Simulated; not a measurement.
**NiS (Millerite): a series of runs**

Runs on NiS (Millerite), each read by itself: gap and moments.

Method: DFT PBE+U, scalar-relativistic, plane waves, PAW.

### Step 1. Starting point

It takes space group R3m (No. 160, trigonal). The conventional cell has a = 9.998 Å, b = 9.998 Å, c = 3.327 Å, α = 90.00°, β = 90.00°, γ = 120.00°. Around Ni (site symmetry m) lie 5 S at 2.35 to 2.50 Å and 2 Ni at 2.60 Å. S (site symmetry m) is surrounded by 5 Ni at 2.35 to 2.50 Å.

Coordinates:

```
Ni S
1.0
     4.99890   -2.88611    2.21816
     0.00000    5.77223    2.21816
    -4.99890   -2.88611    2.21816
Ni S
6 6
Direct
  0.87081 0.13127 0.13127
  0.13127 0.87081 0.13127
  0.13127 0.13127 0.87081
  0.37081 0.63127 0.63127
  0.63127 0.37081 0.63127
  0.63127 0.63127 0.37081
  0.53499 0.19413 0.19413
  0.19413 0.53499 0.19413
  0.19413 0.19413 0.53499
  0.03499 0.69413 0.69413
  0.69413 0.03499 0.69413
  0.69413 0.69413 0.03499
```

### Step 2. Coarse mesh, to find the state of the open shells

The input, input.yaml:

```yaml
crystal:
  lattice:
    - [4.9988954792, -2.8861136507, 2.2181612403]
    - [0.0, 5.772227301, 2.2181612407]
    - [-4.9988954792, -2.8861136507, 2.2181612403]
  atoms:
    - { symbol: Ni, position: [-0.1291877801, 0.1312675304, 0.1312675304], spin: 2.0 }
    - { symbol: Ni, position: [0.1312675304, -0.1291877801, 0.1312675304], spin: 2.0 }
    - { symbol: Ni, position: [0.1312675304, 0.1312675304, -0.1291877801], spin: 2.0 }
    - { symbol: S, position: [0.5349907936, 0.194130963, 0.194130963] }
    - { symbol: S, position: [0.1941309629, 0.5349907936, 0.1941309629] }
    - { symbol: S, position: [0.194130963, 0.194130963, 0.5349907936] }
    - { symbol: Ni, position: [0.3708122199, 0.6312675303, 0.6312675303], spin: 2.0 }
    - { symbol: Ni, position: [0.6312675303, 0.3708122199, 0.6312675303], spin: 2.0 }
    - { symbol: Ni, position: [0.6312675303, 0.6312675303, 0.3708122199], spin: 2.0 }
    - { symbol: S, position: [1.0349907936, 0.694130963, 0.694130963] }
    - { symbol: S, position: [0.694130963, 1.0349907936, 0.694130963] }
    - { symbol: S, position: [0.694130963, 0.694130963, 1.0349907936] }
basis:
  ecutwfc: 420
  ecutrho_ratio: 4
kpoints:
  mp_grid: { grid: [3, 3, 3] }
hamiltonian:
  xc: pbe
  hubbard: { sites: [{ species: Ni, l: d, u_eff: 6.2 }] }
scf:
  occupations: { method: gaussian, width: 0.05 }
output:
  forces: true
  stress: true
  eigenvalues: true
  populations: true
  hubbard: { sites: [{ species: Ni, l: d }] }
magnetization:
  spin_polarized: true
```

Run with:

```bash
$ dft run input.yaml --threads 4 --pin off --max-ram 10240MiB --backend cpu --events-out ev --progress --plain --runs-dir out
```

Output (excerpt; [...] marks lines left out):

```text
Warning: RAYON_NUM_THREADS=4 ignored (pool sized by the plan → 4); use --threads N
Ni: projections on atomic orbitals take those of the free atom [Ne] 3s2 3p6 3d8 4s2, of charge +0.00 (hamiltonian.pseudopotentials.projection_atoms); the dataset's partial waves leave at most 1.6e-6 of an orbital's norm unspanned inside its sphere
S: projections on atomic orbitals take those of the free atom [Ne] 3s2 3p4, of charge +0.00 (hamiltonian.pseudopotentials.projection_atoms); the dataset's partial waves leave at most 1.6e-7 of an orbital's norm unspanned inside its sphere
[...]
Pseudopotentials: kind: paw
Pseudopotential: Ni, paw, valence charge 18, recommended cutoff 420 eV (normal), Ni.paw
Pseudopotential: S, paw, valence charge 6, recommended cutoff 420 eV (normal), S.paw
Functional definition: PBE
[...]
Crystal: 12 atoms, lattice volume = 192.014 Å³
Basis set: ecut = 420 eV, 3763 PW (Γ), exchange–correlation on 90×90×90 points (8 copies of the dense FFT grid, shifted against one another)
Bands: 94, of which v1, the nominal top of the filled ones, is band 72 counted from 1 (71 counted from 0)
Symmetry: 12 space group operations
Space group: R3m (ITA 160), of the structure as read, at distance tolerance 5.8e-5 Å
Magnetic group: BNS 160.65 (UNI 1295), of the structure as read, at distance tolerance 5.8e-5 Å
k-points: 6 of 27 (time reversal used)
[...]
Starting moments: Σ|m| = 12 μB on 6 of 12 sites
[...]
WARN: an SCF from antiferromagnetic starting moments (-2.00, -2.00, -2.00, 0.00, 0.00, 0.00, 2.00, 2.00, 2.00, 0.00, 0.00, 0.00 Bohr magnetons, atom by atom) was not made, by what the run has read of turns of its moments that order reads lower: the deck asks for what bars it, or types [...]
  Ni1 d_3D: site group Cs (m)
  Ni1 d_3D up     Tr n = 4.9294  λ = 0.974 0.978 0.992 0.992 0.995  [xz 0.99 A''(1.00) | x2-y2 0.82 A'(1.00) | 2× xy 0.50 A'(0.50) | z2 0.76 A'(1.00)]
  Ni1 d_3D dn     Tr n = 3.6243  λ = 0.181 0.480 0.984 0.988 0.991  [xz 0.99 A''(1.00) | x2-y2 0.70 A'(1.00) | xy 0.99 A''(1.00) | yz 0.94 A'(1.00) | z2 0.68 A'(1.00)]
  Ni2 d_3D: site group Cs (m)
  Ni2 d_3D up     Tr n = 4.9294  λ = 0.974 0.978 0.992 0.992 0.995  [yz 0.74 A''(1.00) | xy 0.61 A'(1.00) | 2× x2-y2 0.37 A'(0.50) | z2 0.76 A'(1.00)]
  Ni2 d_3D dn     Tr n = 3.6243  λ = 0.181 0.480 0.984 0.988 0.991  [yz 0.75 A''(1.00) | xy 0.53 A'(1.00) | x2-y2 0.75 A''(1.00) | xz 0.70 A'(1.00) | z2 0.68 A'(1.00)]
  Ni6 d_3D: site group Cs (m)
  Ni6 d_3D up     Tr n = 4.9294  λ = 0.974 0.978 0.992 0.992 0.995  [yz 0.74 A''(1.00) | xy 0.61 A'(1.00) | 2× x2-y2 0.37 A'(0.50) | z2 0.76 A'(1.00)]
  Ni6 d_3D dn     Tr n = 3.6243  λ = 0.181 0.480 0.984 0.988 0.991  [yz 0.75 A''(1.00) | xy 0.53 A'(1.00) | x2-y2 0.75 A''(1.00) | xz 0.70 A'(1.00) | z2 0.68 A'(1.00)]
  Ni7 d_3D: site group Cs (m)
  Ni7 d_3D up     Tr n = 4.9294  λ = 0.974 0.978 0.992 0.992 0.995  [xz 0.99 A''(1.00) | x2-y2 0.82 A'(1.00) | 2× xy 0.50 A'(0.50) | z2 0.76 A'(1.00)]
  Ni7 d_3D dn     Tr n = 3.6243  λ = 0.181 0.480 0.984 0.988 0.991  [xz 0.99 A''(1.00) | x2-y2 0.70 A'(1.00) | xy 0.99 A''(1.00) | yz 0.94 A'(1.00) | z2 0.68 A'(1.00)]
  Ni8 d_3D: site group Cs (m)
  Ni8 d_3D up     Tr n = 4.9294  λ = 0.974 0.978 0.992 0.992 0.995  [yz 0.74 A''(1.00) | xy 0.61 A'(1.00) | 2× x2-y2 0.37 A'(0.50) | z2 0.76 A'(1.00)]
  Ni8 d_3D dn     Tr n = 3.6243  λ = 0.181 0.480 0.984 0.988 0.991  [yz 0.75 A''(1.00) | xy 0.53 A'(1.00) | x2-y2 0.75 A''(1.00) | xz 0.70 A'(1.00) | z2 0.68 A'(1.00)]
  Tr n, λ and their labels are of the run-group-symmetrised matrices; stabiliser: 12 of 24 elements of G0×{1,Θ} (closed), max defect 4.0e-15 at τ = 5.2e-4
```

Caution: the run may have ended on a state that is not the lowest.

Run time: 29 s. Hardware: 4 threads of Arm Neoverse V2, shared host; peak memory 1.1 GiB.

### Step 3. Coarse mesh, to find the state of the open shells

input.yaml, as its differences from that of step 2:

```diff
@@ -12,5 +12,5 @@
     - { symbol: S, position: [0.194130963, 0.194130963, 0.5349907936] }
-    - { symbol: Ni, position: [0.3708122199, 0.6312675303, 0.6312675303], spin: 2.0 }
-    - { symbol: Ni, position: [0.6312675303, 0.3708122199, 0.6312675303], spin: 2.0 }
-    - { symbol: Ni, position: [0.6312675303, 0.6312675303, 0.3708122199], spin: 2.0 }
+    - { symbol: Ni, position: [0.3708122199, 0.6312675303, 0.6312675303], spin: -2.0 }
+    - { symbol: Ni, position: [0.6312675303, 0.3708122199, 0.6312675303], spin: -2.0 }
+    - { symbol: Ni, position: [0.6312675303, 0.6312675303, 0.3708122199], spin: -2.0 }
     - { symbol: S, position: [1.0349907936, 0.694130963, 0.694130963] }
```

Run with:

```bash
$ dft run input.yaml --threads 4 --pin off --max-ram 10240MiB --backend cpu --events-out ev --progress --plain --runs-dir out
```

Output (excerpt; [...] marks lines left out):

```text
Warning: RAYON_NUM_THREADS=4 ignored (pool sized by the plan → 4); use --threads N
Ni: projections on atomic orbitals take those of the free atom [Ne] 3s2 3p6 3d8 4s2, of charge +0.00 (hamiltonian.pseudopotentials.projection_atoms); the dataset's partial waves leave at most 1.6e-6 of an orbital's norm unspanned inside its sphere
S: projections on atomic orbitals take those of the free atom [Ne] 3s2 3p4, of charge +0.00 (hamiltonian.pseudopotentials.projection_atoms); the dataset's partial waves leave at most 1.6e-7 of an orbital's norm unspanned inside its sphere
[...]
Pseudopotentials: kind: paw
Pseudopotential: Ni, paw, valence charge 18, recommended cutoff 420 eV (normal), Ni.paw
Pseudopotential: S, paw, valence charge 6, recommended cutoff 420 eV (normal), S.paw
Functional definition: PBE
[...]
Crystal: 12 atoms, lattice volume = 192.014 Å³
Basis set: ecut = 420 eV, 3763 PW (Γ), exchange–correlation on 90×90×90 points (8 copies of the dense FFT grid, shifted against one another)
[...]
WARN: an SCF from antiferromagnetic starting moments (2.00, 2.00, -2.00, 0.00, 0.00, 0.00, -2.00, -2.00, 2.00, 0.00, 0.00, 0.00 Bohr magnetons, atom by atom) was not made, by what the run has read of turns of its moments that order reads lower: the deck asks for what bars it, or types [...]
  Ni6 d_3D: site group Cs (m)
  Ni6 d_3D up     Tr n = 3.7081  λ = 0.196 0.555 0.982 0.985 0.990  [yz 0.74 A''(1.00) | xy 0.53 A'(1.00) | x2-y2 0.74 A''(1.00) | xz 0.64 A'(1.00) | z2 0.61 A'(1.00)]
  Ni6 d_3D dn     Tr n = 4.9093  λ = 0.965 0.973 0.989 0.989 0.993  [yz 0.75 A''(1.00) | xy 0.56 A'(1.00) | 2× x2-y2 0.37 A'(0.50) | z2 0.71 A'(1.00)]
  Ni7 d_3D: site group Cs (m)
  Ni7 d_3D up     Tr n = 3.7081  λ = 0.196 0.555 0.982 0.985 0.990  [xz 0.99 A''(1.00) | x2-y2 0.71 A'(1.00) | xy 0.99 A''(1.00) | yz 0.86 A'(1.00) | z2 0.61 A'(1.00)]
  Ni7 d_3D dn     Tr n = 4.9093  λ = 0.965 0.973 0.989 0.989 0.993  [xz 1.00 A''(1.00) | x2-y2 0.75 A'(1.00) | 2× xy 0.50 A'(0.50) | z2 0.71 A'(1.00)]
  Ni8 d_3D: site group Cs (m)
  Ni8 d_3D up     Tr n = 3.7081  λ = 0.196 0.555 0.982 0.985 0.990  [yz 0.74 A''(1.00) | xy 0.53 A'(1.00) | x2-y2 0.74 A''(1.00) | xz 0.64 A'(1.00) | z2 0.61 A'(1.00)]
  Ni8 d_3D dn     Tr n = 4.9093  λ = 0.965 0.973 0.989 0.989 0.993  [yz 0.75 A''(1.00) | xy 0.56 A'(1.00) | 2× x2-y2 0.37 A'(0.50) | z2 0.71 A'(1.00)]
  Tr n, λ and their labels are of the run-group-symmetrised matrices; stabiliser: 12 of 24 elements of G0×{1,Θ} (closed), max defect 1.8e-7 at τ = 6.6e-4
```

Caution: the run may have ended on a state that is not the lowest.

Run time: 29 s. Hardware: 4 threads of Arm Neoverse V2, shared host; peak memory 1.1 GiB.

### Step 4. Coarse mesh, to find the state of the open shells

The input, input.yaml:

```yaml
crystal:
  lattice:
    - [-4.9988954792, 2.8861136505, 1.1090806204]
    - [4.9988954792, 2.8861136505, 1.1090806204]
    - [0.0, 3.0e-10, -6.6544837214]
  atoms:
    - { symbol: Ni, position: [0.2604553105, 0.0, -0.0010398751], spin: 2.0 }
    - { symbol: Ni, position: [-0.2604553105, -0.2604553105, -0.1312675304], spin: 2.0 }
    - { symbol: Ni, position: [0.0, 0.2604553105, -0.0010398751], spin: 2.0 }
    - { symbol: S, position: [-0.3408598306, 0.0, -0.3645608783] }
    - { symbol: S, position: [0.3408598306, 0.3408598306, -0.1941309629] }
    - { symbol: S, position: [0.0, -0.3408598306, -0.3645608783] }
    - { symbol: Ni, position: [0.2604553105, 0.0, 0.4989601249], spin: 2.0 }
    - { symbol: Ni, position: [-0.2604553105, -0.2604553105, 0.3687324696], spin: 2.0 }
    - { symbol: Ni, position: [0.0, 0.2604553105, 0.4989601249], spin: 2.0 }
    - { symbol: S, position: [-0.3408598306, 0.0, 0.1354391217] }
    - { symbol: S, position: [0.3408598306, 0.3408598306, 0.305869037] }
    - { symbol: S, position: [0.0, -0.3408598306, 0.1354391217] }
basis:
  ecutwfc: 420
  ecutrho_ratio: 4
kpoints:
  mp_grid: { grid: [3, 3, 3] }
hamiltonian:
  xc: pbe
  hubbard: { sites: [{ species: Ni, l: d, u_eff: 6.2 }] }
scf:
  occupations: { method: gaussian, width: 0.05 }
output:
  forces: true
  stress: true
  eigenvalues: true
  populations: true
  hubbard: { sites: [{ species: Ni, l: d }] }
magnetization:
  spin_polarized: true
```

Run with:

```bash
$ dft run input.yaml --threads 4 --pin off --max-ram 10240MiB --backend cpu --events-out ev --progress --plain --runs-dir out
```

Output (excerpt; [...] marks lines left out):

```text
Warning: RAYON_NUM_THREADS=4 ignored (pool sized by the plan → 4); use --threads N
Ni: projections on atomic orbitals take those of the free atom [Ne] 3s2 3p6 3d8 4s2, of charge +0.00 (hamiltonian.pseudopotentials.projection_atoms); the dataset's partial waves leave at most 1.6e-6 of an orbital's norm unspanned inside its sphere
S: projections on atomic orbitals take those of the free atom [Ne] 3s2 3p4, of charge +0.00 (hamiltonian.pseudopotentials.projection_atoms); the dataset's partial waves leave at most 1.6e-7 of an orbital's norm unspanned inside its sphere
[...]
Pseudopotentials: kind: paw
Pseudopotential: Ni, paw, valence charge 18, recommended cutoff 420 eV (normal), Ni.paw
Pseudopotential: S, paw, valence charge 6, recommended cutoff 420 eV (normal), S.paw
Functional definition: PBE
[...]
Crystal: 12 atoms, lattice volume = 192.014 Å³
Basis set: ecut = 420 eV, 3771 PW (Γ), exchange–correlation on 80×80×90 points (8 copies of the dense FFT grid, shifted against one another)
[...]
WARN: an SCF from antiferromagnetic starting moments (-2.00, -2.00, -2.00, 0.00, 0.00, 0.00, 2.00, 2.00, 2.00, 0.00, 0.00, 0.00 Bohr magnetons, atom by atom) was not made, by what the run has read of turns of its moments that order reads lower: the deck asks for what bars it, or types [...]
  Ni2 d_3D dn     Tr n = 3.6268  λ = 0.179 0.485 0.984 0.988 0.991  [yz 0.75 A''(1.00)/A(1.00) | xy 0.53 A'(1.00)/A(1.00) | 3× x2-y2 0.27 A'(0.67)/A(1.00)]
  Ni6 d_3D: site group Cs (m); on the run's cell C1 (1)
  Ni6 d_3D up     Tr n = 4.9291  λ = 0.974 0.977 0.992 0.992 0.995  [2× yz 0.37 A''(0.50)/A(1.00) | 3× z2 0.28 A'(0.67)/A(1.00)]
  Ni6 d_3D dn     Tr n = 3.6268  λ = 0.179 0.485 0.984 0.988 0.991  [yz 0.75 A''(1.00)/A(1.00) | xy 0.53 A'(1.00)/A(1.00) | 3× x2-y2 0.27 A'(0.67)/A(1.00)]
  Ni7 d_3D: site group Cs (m)
  Ni7 d_3D up     Tr n = 4.9310  λ = 0.974 0.978 0.992 0.992 0.995  [2× xz 0.48 A'(0.50) | 3× yz 0.32 A'(0.67)]
  Ni7 d_3D dn     Tr n = 3.6180  λ = 0.182 0.473 0.984 0.989 0.991  [xz 0.99 A''(1.00) | x2-y2 0.70 A'(1.00) | 3× xy 0.33 A'(0.67)]
  Ni8 d_3D: site group Cs (m); on the run's cell C1 (1)
  Ni8 d_3D up     Tr n = 4.9291  λ = 0.974 0.977 0.992 0.992 0.995  [2× yz 0.37 A''(0.50)/A(1.00) | 3× z2 0.28 A'(0.67)/A(1.00)]
  Ni8 d_3D dn     Tr n = 3.6268  λ = 0.179 0.485 0.984 0.988 0.991  [yz 0.75 A''(1.00)/A(1.00) | xy 0.53 A'(1.00)/A(1.00) | 3× x2-y2 0.27 A'(0.67)/A(1.00)]
  Tr n, λ and their labels are of the run-group-symmetrised matrices; stabiliser: 4 of 8 elements of G0×{1,Θ} (closed), max defect 1.3e-15 at τ = 2.6e-3
```

Caution: the run may have ended on a state that is not the lowest.

Run time: 27 s. Hardware: 4 threads of Arm Neoverse V2, shared host; peak memory 0.88 GiB.

(Part 1 of 2 ends here.)
